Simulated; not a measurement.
# Sc2BSb3: a closer look at a trial structure

This session takes a relaxed cell of Sc2BSb3 and sets out to compute bands, density of states and charges.

Program: an electronic-structure code. Level of theory: DFT PBE, scalar-relativistic, plane waves, PAW. These are calculated values, not measurements.

1 further run of the same task is left out (set aside as unsound or not needed).

### Step 1. The system as given

Symmetry: P-4m2, No. 115, tetragonal system. Conventional cell: a = 3.714 Å, b = 3.714 Å, c = 9.049 Å, α = 90.00°, β = 90.00°, γ = 90.00°. Sc (site symmetry 2mm) is surrounded by 2 B at 2.88 Å and 7 Sb at 2.88 to 3.24 Å. B (site symmetry -4m2) has 4 Sb at 2.63 Å and 4 Sc at 2.88 Å as nearest neighbours. Sb (site symmetry 2mm) has 5 Sc at 2.98 to 3.24 Å and 4 Sb at 3.21 Å as nearest neighbours. Sb (site symmetry -4m2) is surrounded by 4 B at 2.63 Å and 4 Sc at 2.88 Å.

As a file:

```cif
data_structure
_symmetry_space_group_name_H-M 'P-4m2'
_symmetry_Int_Tables_number 115
_cell_length_a 3.7140
_cell_length_b 3.7140
_cell_length_c 9.0489
_cell_angle_alpha 90.000
_cell_angle_beta 90.000
_cell_angle_gamma 90.000
_cell_volume 124.82
loop_
_atom_site_label
_atom_site_type_symbol
_atom_site_symmetry_multiplicity
_atom_site_Wyckoff_symbol
_atom_site_fract_x
_atom_site_fract_y
_atom_site_fract_z
_atom_site_occupancy
Sc1 Sc 2 g 0.50000 0.00000 0.24338 1
B1 B 1 a 0.00000 0.00000 0.00000 1
Sb1 Sb 2 g 0.50000 0.00000 0.60152 1
Sb2 Sb 1 b 0.50000 0.50000 0.00000 1
```

It is the end of an earlier relaxation with the same method, from a database cell with other species swapped in; it is a trial structure. At a tolerance of 0.05 Å it has space group P-4m2 (No. 115); it has 20.80 Å³/atom, an uncorrected energy of -0.19 eV/atom over the elements.

### Step 2. Static run: bands, density of states and charges

File input.yaml:

```yaml
crystal:
  lattice:
    - [3.7140023346, 0.0, 0.0]
    - [0.0, 3.7140023346, 0.0]
    - [0.0, 0.0, 9.0488712949]
  atoms:
    - { symbol: Sc, position: [0.5, 0.0, 0.2433816616] }
    - { symbol: Sc, position: [0.0, 0.5, 0.7566183384] }
    - { symbol: B, position: [0.0, 0.0, 0.0] }
    - { symbol: Sb, position: [0.5, 0.0, 0.601522603] }
    - { symbol: Sb, position: [0.0, 0.5, 0.398477397] }
    - { symbol: Sb, position: [0.5, 0.5, 0.0] }
basis:
  ecutwfc: 420
kpoints:
  mp_grid: { grid: [10, 10, 4] }
  band_path:
    path:
      - [[0.0, 0.0, 0.0], [0.0, 0.5, 0.0], [0.5, 0.5, 0.0], [0.0, 0.0, 0.0], [0.0, 0.0, 0.5], [0.0, 0.5, 0.5], [0.5, 0.5, 0.5], [0.0, 0.0, 0.5]]
      - [[0.0, 0.5, 0.0], [0.0, 0.5, 0.5]]
      - [[0.5, 0.5, 0.0], [0.5, 0.5, 0.5]]
    npoints: 14
hamiltonian:
  xc: pbe
scf:
  occupations: { method: gaussian, width: 0.1 }
  n_extra_bands: 15
output:
  forces: true
  stress: true
  eigenvalues: true
  populations: true
  dos: { projected: true, de: 0.02, nscf_kmesh: { grid: [12, 12, 5] } }
  bader: true
```

Command:

```sh
$ dft run input.yaml --threads 1 --pin off --max-ram 2560MiB --backend cpu --events-out ev --progress --plain --runs-dir out
```

What it wrote:

```text
Warning: RAYON_NUM_THREADS=1 ignored (pool sized by the plan → 1); use --threads N
scf.n_extra_bands = 15 over 35 filled bands (N_el = 70.0): the run solves 50 bands
Engine: dft, x86_64-unknown-linux-gnu
Pseudopotentials: kind: paw
Pseudopotential: Sc, paw, valence charge 11, recommended cutoff 420 eV (normal), Sc.paw
Pseudopotential: B, paw, valence charge 3, recommended cutoff 420 eV (normal), B.paw
Pseudopotential: Sb, paw, valence charge 15, recommended cutoff 420 eV (normal), Sb.paw
Functional definition: PBE
  parameter kappa = 0.804
  parameter beta = 0.06672455060314922
  exchange = pbe_x(kappa = kappa, mu = beta*pi^2/3)
  correlation = pbe_c(beta = beta)
Crystal: 6 atoms, lattice volume = 124.818 Å³
Basis set: ecut = 420 eV, 2463 PW (Γ), exchange–correlation on 50×50×128 points (8 copies of the dense FFT grid, shifted against one another)
Bands: 50, of which v1, the nominal top of the filled ones, is band 35 counted from 1 (34 counted from 0)
Symmetry: 8 space group operations
Space group: P-4m2 (ITA 115), of the structure as read, at distance tolerance 5.0e-5 Å
k-points: 63 of 400 (time reversal used)
Non-local potential: Sc, projectors of the file, l = 0: 3, l = 1: 2, l = 2: 3, l = 3: 1
Non-local potential: B, projectors of the file, l = 0: 2, l = 1: 2, l = 2: 1
Non-local potential: Sb, projectors of the file, l = 0: 2, l = 1: 2, l = 2: 2, l = 3: 2
PAW form: soft (Blöchl's): semilocal exchange-correlation on the pseudo side does not see the compensation charge
PAW one-centre angular grid: Sc, 590 points (default); XC on 64 Gauss nodes
PAW one-centre angular grid: B, 110 points (default); XC on 64 Gauss nodes
PAW one-centre angular grid: Sb, 590 points (default); XC on 64 Gauss nodes
Initial density: superposition of atomic densities (neutral atoms: chi_scale 0, normalization atom), corrected by the library's trained network
Initial wavefunctions: pseudopotential atomic-orbital guess
Functional: x = pbe(κ = 0.804, μ = 0.2195149727645171), c = pbe(β = 0.06672455060314922)
SCF iter   1: F=—  HF=-23882.145814 eV  |F-HF|=—  |Δ(HF+E_count)|=         —  Δρ=3.48e-3  dr2=2.67e-2  ethr=1.77e-3  ⟨swp⟩=6.1  Hψ=12688  notcnv=0  defer=34
preconditioner: auto → Kerker (q_TF=auto, 2.478 Å⁻¹)  [metal: Δε(μ)=0.014 eV  Ē_g=7.721 eV  σ=0.100 eV  W_gap=0.08  n_scr=30 (ndim 8)  ℏωp=16.3 eV  f_vac=0.000  D(μ)=3.43/eV (n_scr^D=26)]
SCF iter   2: F=—  HF=-23882.142126 eV  |F-HF|=—  |Δ(HF+E_count)|=   3.69e-3  Δρ=2.15e-3  dr2=1.26e-2  ethr=3.82e-5  ⟨swp⟩=1.0  Hψ=3655  notcnv=0  defer=49
SCF iter   3: F=—  HF=-23882.140834 eV  |F-HF|=—  |Δ(HF+E_count)|=   1.29e-3  Δρ=6.14e-4  dr2=8.36e-4  ethr=1.79e-5  ⟨swp⟩=2.4  Hψ=3927  notcnv=0  defer=49
SCF iter   4: F=—  HF=-23882.140613 eV  |F-HF|=—  |Δ(HF+E_count)|=   2.21e-4  Δρ=2.50e-4  dr2=1.94e-4  ethr=1.19e-6  ⟨swp⟩=2.9  Hψ=4809  notcnv=0  defer=49
SCF iter   5: F=—  HF=-23882.140595 eV  |F-HF|=—  |Δ(HF+E_count)|=   1.87e-5  Δρ=7.01e-5  dr2=1.15e-5  ethr=2.77e-7  ⟨swp⟩=2.3  Hψ=4731  notcnv=0  defer=49
SCF iter   6: F=—  HF=-23882.140639 eV  |F-HF|=—  |Δ(HF+E_count)|=   4.47e-5  Δρ=1.39e-5  dr2=6.35e-7  ethr=1.64e-8  ⟨swp⟩=2.5  Hψ=4603  notcnv=0  defer=49
SCF iter   7: F=-23882.140639 eV  HF=-23882.140639 eV  |F-HF|=1.17e-8  |Δ(HF+E_count)|=   5.77e-8  Δρ=3.42e-6  dr2=2.85e-8  ethr=1.43e-10  ⟨swp⟩=9.6  Hψ=12854  notcnv=0
SCF 1 converged in 7 iterations: F = -23882.140639 eV  dr2 = 2.85e-8
NSCF: frozen V_eff on 129 k-points
NSCF: frozen V_eff on 84 k-points
SCF converged after 7 iterations
Free energy (F): -23882.140639 eV
Harris-Foulkes:  -23882.140639 eV  (|F-HF|=1.17e-8)
Internal energy: -23882.123088 eV  (E = F + TS)
E sigma→0 (E₀):  -23882.131864 eV
Entropy (-TS):   -0.017551 eV (-2.925 meV/atom)
Fermi energy:    11.582126 eV
--- Per-component energies (eV) ---
  E_band       = -678.499410
  E_kinetic    = 1191.215016
  E_local      = -5991.113768  (includes V_loc(G=0)·N_el)
  E_nonlocal   = 1267.584898
  E_hartree    = 2583.527307
  E_xc         = -657.765733
  E_vxc        = -587.888478  (∫ρ·V_xc dr)
  E_paw        = -15719.626191  (= ΣΔE_a)
  E_vpaw       = -1725.352225  (= ΣTr[D̂ρ^β])
  E_aug_tail   = 0.000014  (compensation charges beyond the density's cutoff)
  E_ewald      = -6555.944631
  E_smearing   = -0.017551  (= −TS)
  E_closure    = -0.000000  (closes the sum)
  Σ components = -23882.140639   (vs F -23882.140639, Δ=0.00e0)
--- Forces (eV/Å), atoms counted from 1 ---
  atom   1  Sc     0.00000000     0.00000000    -0.00048126
  atom   2  Sc     0.00000000     0.00000000     0.00048126
  atom   3  B     -0.00000000     0.00000000     0.00000000
  atom   4  Sb     0.00000000     0.00000000    -0.00777801
  atom   5  Sb     0.00000000     0.00000000     0.00777801
  atom   6  Sb     0.00000000     0.00000000     0.00000000
  max |Σ_I F_I| component: 1.99e-17 eV/Å
--- Stress (GPa, compression-positive) ---
       -0.019316       0.000000      -0.000000
        0.000000      -0.019316       0.000000
       -0.000000       0.000000      -0.044852
  P = ⅓ Tr σ = -0.0278 GPa (-0.278 kbar)
--- Band table (eV; the first three rows and the last of 63) ---
  k-point 0: bands = ["-37.5703", "-37.5701", "-17.1180", "-17.0653", "-17.0502", "-17.0502", "-17.0476", "-17.0430", "-17.0376", "-17.0274", "-17.0274", "-16.9916", "-16.9907", "-16.9824", "-16.9824", "-16.9820", "-16.9749", "-16.2709", "-16.2363", "-16.1753", "-16.1753", "-16.1573", "-16.1573", "-0.2983", "0.6096", "3.0426", "8.1495", "8.3717", "9.5287", "9.7270", "9.7270", "10.5536", "10.5536", "11.4046", "12.2444", "12.8483", "12.8562", "12.8562", "12.9023", "14.2147", "14.2358", "15.2146", "15.2146", "15.2219", "15.6291", "15.6291", "16.4554", "17.0234", "17.3214", "17.5737"]
  k-point 1: bands = ["-37.5703", "-37.5701", "-17.1171", "-17.0653", "-17.0523", "-17.0523", "-17.0495", "-17.0430", "-17.0376", "-17.0233", "-17.0233", "-16.9911", "-16.9899", "-16.9844", "-16.9844", "-16.9825", "-16.9749", "-16.2658", "-16.2413", "-16.1738", "-16.1738", "-16.1588", "-16.1588", "-0.2319", "0.4780", "3.1991", "7.2793", "9.4081", "9.5408", "9.7425", "9.7425", "10.5111", "10.5111", "11.3569", "12.1651", "12.6174", "12.9932", "12.9932", "13.0235", "14.2175", "14.2329", "14.7566", "14.7566", "14.9618", "16.0227", "16.0227", "16.0299", "17.3865", "17.4399", "17.9374"]
  k-point 2: bands = ["-37.5703", "-37.5702", "-17.1161", "-17.0653", "-17.0541", "-17.0541", "-17.0514", "-17.0430", "-17.0376", "-17.0193", "-17.0193", "-16.9910", "-16.9885", "-16.9867", "-16.9867", "-16.9832", "-16.9749", "-16.2539", "-16.2530", "-16.1720", "-16.1720", "-16.1605", "-16.1605", "-0.1366", "0.3236", "3.3604", "6.8678", "9.5367", "9.7593", "9.7593", "10.1219", "10.4687", "10.4687", "11.3215", "11.7714", "12.6043", "13.1482", "13.1630", "13.1630", "14.2225", "14.2279", "14.4337", "14.4337", "14.6670", "15.7473", "16.2507", "16.2507", "17.5861", "17.6610", "18.3093"]
  k-point 62: bands = ["-37.5622", "-37.5622", "-17.0881", "-17.0770", "-17.0731", "-17.0699", "-17.0699", "-17.0621", "-17.0225", "-17.0225", "-17.0150", "-16.9953", "-16.9896", "-16.9896", "-16.9739", "-16.9739", "-16.9640", "-16.2402", "-16.2178", "-16.2125", "-16.2021", "-16.1990", "-16.1990", "3.3951", "3.3951", "3.4184", "6.4362", "6.7536", "6.7536", "6.8889", "6.9026", "9.9206", "9.9410", "9.9410", "10.0869", "10.1293", "11.1346", "13.8032", "13.8032", "14.9204", "14.9204", "15.4069", "15.5099", "15.5747", "15.5747", "15.7267", "15.7807", "17.0382", "17.0382", "18.7379"]
--- Löwdin populations: 6 sites ---
  site symbol       q [e]
     0     Sc     10.5024
     1     Sc     10.5024
     2      B      3.8339
     3     Sb     15.1325
     4     Sb     15.1325
     5     Sb     14.6139
  spilling = 0.004034 (of n_electrons = 70.000000)
--- Bader charges: 6 sites ---
  site symbol  charge [e]  shift [e]
     0     Sc      1.3850     0.0003
     1     Sc      1.3850     0.0003
     2      B     -0.9053     0.0001
     3     Sb     -0.7598     0.0002
     4     Sb     -0.7598     0.0002
     5     Sb     -0.3450     0.0002
  estimated error of the sums over rays = 6.0e-4 e
```

Run time: 83 s. Hardware: 1 thread of Intel Xeon 6975P-C (Granite Rapids), shared host; peak memory 0.78 GiB.

By site:

| atom | Löwdin electrons | Bader charge (e) | Bader volume (Å³) |
| --- | --- | --- | --- |
| Sc1 | 10.50 | +1.39 | 12.1 |
| Sc2 | 10.50 | +1.39 | 12.1 |
| B3 | 3.83 | -0.91 | 17.0 |
| Sb4 | 15.13 | -0.76 | 28.9 |
| Sb5 | 15.13 | -0.76 | 28.9 |
| Sb6 | 14.61 | -0.34 | 25.8 |

The Löwdin counts miss 0.28 of the 70 electrons, which the atomic orbitals do not span, so they are no charges.

bands.tsv at the labelled points (eV, zero at the Fermi level; the bands nearest the Fermi level):

```
point  band 31  band 32  band 33  band 34  band 35  band 36  band 37  band 38
    Γ    -1.85    -1.03    -1.03    -0.18     0.66     1.27     1.27     1.27
    X    -0.70    -0.51    -0.33    -0.03     0.05     0.63     0.71     2.06
    M    -4.68    -1.98    -1.98    -1.77    -1.46    -1.39    -0.45     3.14
    Γ    -1.85    -1.03    -1.03    -0.18     0.66     1.27     1.27     1.27
    Z    -1.46    -1.11    -1.11    -0.26     0.19     1.02     1.57     1.58
    R    -1.64    -0.18    -0.05     0.07     0.27     0.97     0.98     2.33
    A    -4.68    -1.66    -1.64    -1.64    -1.50    -1.45    -0.45     2.22
    Z    -1.46    -1.11    -1.11    -0.26     0.19     1.02     1.57     1.58
    X    -0.70    -0.51    -0.33    -0.03     0.05     0.63     0.71     2.06
    R    -1.64    -0.18    -0.05     0.07     0.27     0.97     0.98     2.33
    M    -4.68    -1.98    -1.98    -1.77    -1.46    -1.39    -0.45     3.14
    A    -4.68    -1.66    -1.64    -1.64    -1.50    -1.45    -0.45     2.22
```

States per cell in windows of 1 eV, from dos.tsv and pdos.tsv (zero at the Fermi level):

| from | to | total | Sc 3d | B 2p | Sb 5p |
| --- | --- | --- | --- | --- | --- |
| -8 | -7 | 0.21 | 0.01 | 0.00 | 0.08 |
| -7 | -6 | 0.71 | 0.05 | 0.04 | 0.26 |
| -6 | -5 | 0.67 | 0.06 | 0.05 | 0.19 |
| -5 | -4 | 2.58 | 0.23 | 0.21 | 1.70 |
| -4 | -3 | 2.31 | 0.25 | 0.24 | 1.43 |
| -3 | -2 | 2.94 | 0.41 | 0.35 | 1.79 |
| -2 | -1 | 3.77 | 0.83 | 0.48 | 2.15 |
| -1 | 0 | 4.89 | 1.95 | 0.89 | 1.71 |
| 0 | 1 | 2.82 | 1.49 | 0.30 | 0.81 |
| 1 | 2 | 2.26 | 1.20 | 0.19 | 0.56 |
| 2 | 3 | 6.11 | 4.46 | 0.30 | 0.60 |
| 3 | 4 | 7.57 | 4.97 | 0.41 | 1.19 |
| 4 | 5 | 5.72 | 2.36 | 0.57 | 1.69 |

The solved bands begin to run out at 5.3 eV, so nothing above is shown.

A further 52 or so states lie below the table's range.

### Step 3. The same system, input altered

File input.yaml:

```yaml
crystal:
  lattice:
    - [3.7140023346, 0.0, 0.0]
    - [0.0, 3.7140023346, 0.0]
    - [0.0, 0.0, 9.0488712949]
  atoms:
    - { symbol: Sc, position: [0.5, 0.0, 0.2433816616] }
    - { symbol: Sc, position: [0.0, 0.5, 0.7566183384] }
    - { symbol: B, position: [0.0, 0.0, 0.0] }
    - { symbol: Sb, position: [0.5, 0.0, 0.601522603] }
    - { symbol: Sb, position: [0.0, 0.5, 0.398477397] }
    - { symbol: Sb, position: [0.5, 0.5, 0.0] }
basis:
  ecutwfc: 420
kpoints:
  mp_grid: { grid: [10, 9, 5] }
hamiltonian:
  xc: pbe
scf:
  occupations: { method: gaussian, width: 0.1 }
  max_iter: 80
output:
  forces: true
  eigenvalues: true
  stress: true
```

Command:

```sh
$ dft run input.yaml --threads 1 --pin off --max-ram 2560MiB --backend cpu --events-out ev --progress --plain --runs-dir out
```

What it wrote:

```text
Warning: crystal.symmetry: narrowed to the stabiliser of the k-point mesh — unitary ops 8 → 4; excluded 4 operations that carry a point of the 10×9×5 mesh (shift [0, 0, 0]) off the mesh (the run samples exactly the mesh kpoints.mp_grid names, as under crystal.symmetry.detect: false, and its converged state has the mesh's symmetry, not the crystal's; ε∞, the Born charges and the force constants of a linear response (`dielectric:` by the response, `phonons.method: dfpt`) are averaged over those of the crystal's operations that the state keeps within a tolerance, where `mesh_tensors`, `unaveraged_element` or `gamma_mean_max_change_ev_ang2` stands beside them; a row that `dielectric.field_direction` solves alone is averaged likewise, with nothing beside; a Γ-centred mesh of equal divisions is mapped onto itself by every operation and keeps the whole group, as does a half-shifted one under kpoints.further_shifts: images)
Warning: RAYON_NUM_THREADS=1 ignored (pool sized by the plan → 1); use --threads N
[... 10 set-up lines as earlier in the session ...]
Crystal: 6 atoms, lattice volume = 124.818 Å³
Basis set: ecut = 420 eV, 2463 PW (Γ), exchange–correlation on 50×50×128 points (8 copies of the dense FFT grid, shifted against one another)
Bands: 42, of which v1, the nominal top of the filled ones, is band 35 counted from 1 (34 counted from 0)
Symmetry: 4 space group operations
k-points: 90 of 450 (time reversal used)
[... 10 set-up lines as earlier in the session ...]
SCF iter   1: F=—  HF=-23882.136728 eV  |F-HF|=—  |Δ(HF+E_count)|=         —  Δρ=3.40e-3  dr2=2.16e-2  ethr=1.77e-3  ⟨swp⟩=6.6  Hψ=15269  notcnv=0  defer=3
preconditioner: auto → Kerker (q_TF=auto, 2.478 Å⁻¹)  [metal: Δε(μ)=0.004 eV  Ē_g=6.334 eV  σ=0.100 eV  W_gap=0.02  n_scr=30 (ndim 8)  ℏωp=16.3 eV  f_vac=0.000  D(μ)=3.74/eV (n_scr^D=26)]
SCF iter   2: F=—  HF=-23882.132932 eV  |F-HF|=—  |Δ(HF+E_count)|=   3.80e-3  Δρ=1.98e-3  dr2=8.15e-3  ethr=3.09e-5  ⟨swp⟩=1.8  Hψ=4622  notcnv=0  defer=8
SCF iter   3: F=—  HF=-23882.132285 eV  |F-HF|=—  |Δ(HF+E_count)|=   6.47e-4  Δρ=5.63e-4  dr2=6.70e-4  ethr=1.16e-5  ⟨swp⟩=2.1  Hψ=4817  notcnv=0  defer=8
SCF iter   4: F=—  HF=-23882.132153 eV  |F-HF|=—  |Δ(HF+E_count)|=   1.32e-4  Δρ=1.66e-4  dr2=7.86e-5  ethr=9.57e-7  ⟨swp⟩=2.8  Hψ=6402  notcnv=0  defer=8
SCF iter   5: F=—  HF=-23882.132192 eV  |F-HF|=—  |Δ(HF+E_count)|=   3.87e-5  Δρ=5.06e-5  dr2=5.46e-6  ethr=1.12e-7  ⟨swp⟩=2.0  Hψ=4081  notcnv=0  defer=8
SCF iter   6: F=—  HF=-23882.132192 eV  |F-HF|=—  |Δ(HF+E_count)|=   4.43e-7  Δρ=1.07e-5  dr2=2.47e-7  ethr=7.81e-9  ⟨swp⟩=2.0  Hψ=4684  notcnv=0  defer=8
SCF iter   7: F=-23882.132192 eV  HF=-23882.132192 eV  |F-HF|=2.86e-9  |Δ(HF+E_count)|=   1.53e-8  Δρ=2.49e-6  dr2=9.40e-9  ethr=1.43e-10  ⟨swp⟩=10.1  Hψ=15329  notcnv=0
SCF 1 converged in 7 iterations: F = -23882.132192 eV  dr2 = 9.40e-9
SCF converged after 7 iterations
Free energy (F): -23882.132192 eV
Harris-Foulkes:  -23882.132192 eV  (|F-HF|=2.86e-9)
Internal energy: -23882.113394 eV  (E = F + TS)
E sigma→0 (E₀):  -23882.122793 eV
Entropy (-TS):   -0.018799 eV (-3.133 meV/atom)
Fermi energy:    11.580538 eV
--- Per-component energies (eV) ---
  E_band       = -678.512767
  E_kinetic    = 1191.215949
  E_local      = -5991.101456  (includes V_loc(G=0)·N_el)
  E_nonlocal   = 1267.600886
  E_hartree    = 2583.509289
  E_xc         = -657.761125
  E_vxc        = -587.882740  (∫ρ·V_xc dr)
  E_paw        = -15719.632320  (= ΣΔE_a)
  E_vpaw       = -1725.360702  (= ΣTr[D̂ρ^β])
  E_aug_tail   = 0.000014  (compensation charges beyond the density's cutoff)
  E_ewald      = -6555.944631
  E_smearing   = -0.018799  (= −TS)
  E_closure    = -0.000000  (closes the sum)
  Σ components = -23882.132192   (vs F -23882.132192, Δ=0.00e0)
--- Forces (eV/Å), atoms counted from 1 ---
  atom   1  Sc     0.00000000     0.00000000    -0.02267729
  atom   2  Sc     0.00000000     0.00000000     0.02581621
  atom   3  B      0.00000000     0.00000000    -0.02355314
  atom   4  Sb     0.00000000     0.00000000    -0.00980094
  atom   5  Sb     0.00000000     0.00000000     0.00828665
  atom   6  Sb     0.00000000     0.00000000     0.02193174
  max |Σ_I F_I| component: 3.23e-6 eV/Å
--- Stress (GPa, compression-positive) ---
        0.039955       0.000000       0.000000
        0.000000       0.068582       0.000000
        0.000000       0.000000      -0.194646
  P = ⅓ Tr σ = -0.0287 GPa (-0.287 kbar)
--- Band table (eV; the first three rows and the last of 90) ---
  k-point 0: bands = ["-37.5681", "-37.5666", "-17.1040", "-17.0610", "-17.0603", "-17.0574", "-17.0543", "-17.0501", "-17.0488", "-17.0189", "-17.0182", "-17.0019", "-17.0004", "-16.9885", "-16.9877", "-16.9861", "-16.9695", "-16.2669", "-16.2324", "-16.1735", "-16.1728", "-16.1556", "-16.1553", "-0.3035", "0.6176", "3.0352", "8.1557", "8.3669", "9.5369", "9.7377", "9.7380", "10.5459", "10.5461", "11.4060", "12.2386", "12.8492", "12.8540", "12.8542", "12.9027", "14.2155", "14.2366", "15.2128"]
  k-point 1: bands = ["-37.5681", "-37.5666", "-17.1030", "-17.0618", "-17.0612", "-17.0589", "-17.0543", "-17.0501", "-17.0487", "-17.0162", "-17.0155", "-17.0019", "-17.0001", "-16.9904", "-16.9897", "-16.9861", "-16.9694", "-16.2636", "-16.2356", "-16.1725", "-16.1718", "-16.1566", "-16.1562", "-0.2604", "0.5285", "3.1431", "7.4437", "9.1897", "9.5424", "9.7486", "9.7489", "10.5162", "10.5164", "11.3721", "12.2079", "12.6690", "12.9457", "12.9459", "12.9867", "14.2174", "14.2347", "14.8678"]
  k-point 2: bands = ["-37.5680", "-37.5666", "-17.1012", "-17.0630", "-17.0623", "-17.0615", "-17.0542", "-17.0501", "-17.0487", "-17.0109", "-17.0101", "-17.0019", "-16.9997", "-16.9946", "-16.9939", "-16.9861", "-16.9691", "-16.2549", "-16.2441", "-16.1706", "-16.1697", "-16.1586", "-16.1580", "-0.1677", "0.3679", "3.3216", "6.9404", "9.5435", "9.7677", "9.7680", "9.9791", "10.4682", "10.4684", "11.3267", "11.8699", "12.5942", "13.1228", "13.1230", "13.1253", "14.2219", "14.2301", "14.4973"]
  k-point 89: bands = ["-37.5602", "-37.5588", "-17.0856", "-17.0850", "-17.0741", "-17.0724", "-17.0713", "-17.0497", "-17.0215", "-17.0165", "-17.0121", "-17.0083", "-16.9989", "-16.9975", "-16.9858", "-16.9851", "-16.9575", "-16.2370", "-16.2156", "-16.2108", "-16.2005", "-16.1960", "-16.1953", "3.2979", "3.3288", "3.3896", "6.0932", "6.8198", "6.9442", "7.0551", "7.2089", "9.7007", "9.7633", "9.9380", "10.2725", "10.2774", "11.1228", "13.9022", "13.9031", "14.8474", "14.8844", "15.2776"]
```

Wall time 19 s (1 thread of Intel Xeon 6975P-C (Granite Rapids), shared host); peak memory 0.62 GiB.

### Step 4. A look at that input

This run ends as converged, with warnings (symmetry narrowed by mesh). Its log warns: «crystal.symmetry: narrowed to the stabiliser of the k-point mesh — unitary ops 8 → 4; excluded 4 operations that carry a point of the 10×9×5 mesh (shift [0, 0 ...»

The suspect setting: kpoints.mp_grid.grid is [10, 9, 5]. Unequal divisions along equivalent axes break the crystal's symmetry in the sampling.

To undo it: set kpoints.mp_grid.grid to [10, 10, 4].

| run | ending | energy change | pressure (GPa) | gap (eV) | force (eV/Å) | cycles | time |
| --- | --- | --- | --- | --- | --- | --- | --- |
| step 2 | converged | 0 | 0.0 | 0.00 | 0.01 | 7 | 83 s |
| altered | converged | +1.4 meV/atom | 0.0 | 0.00 | 0.03 | 7 | 19 s |

Changing the k-point mesh moves the energy by +1.4 meV/atom. Sampling errors of the energy have no fixed sign.

### Step 5. Outcome

```
                 quantity                                   value
                      gap                            none (metal)
states at the Fermi level                    3.73 per eV per cell
            Bader charges  Sc +1.39, B -0.91, Sb -0.76 to -0.34 e
```

What this shows: There is no gap at this level. Of the projected weight within 0.25 eV of the Fermi level, the largest part is Sc 3d (50 %) and Sb 5p (29 %). Charge transfer between the atoms is strong (Bader charges up to 1.4 e). These runs have no spin-orbit coupling; with Sb it would split and shift bands.
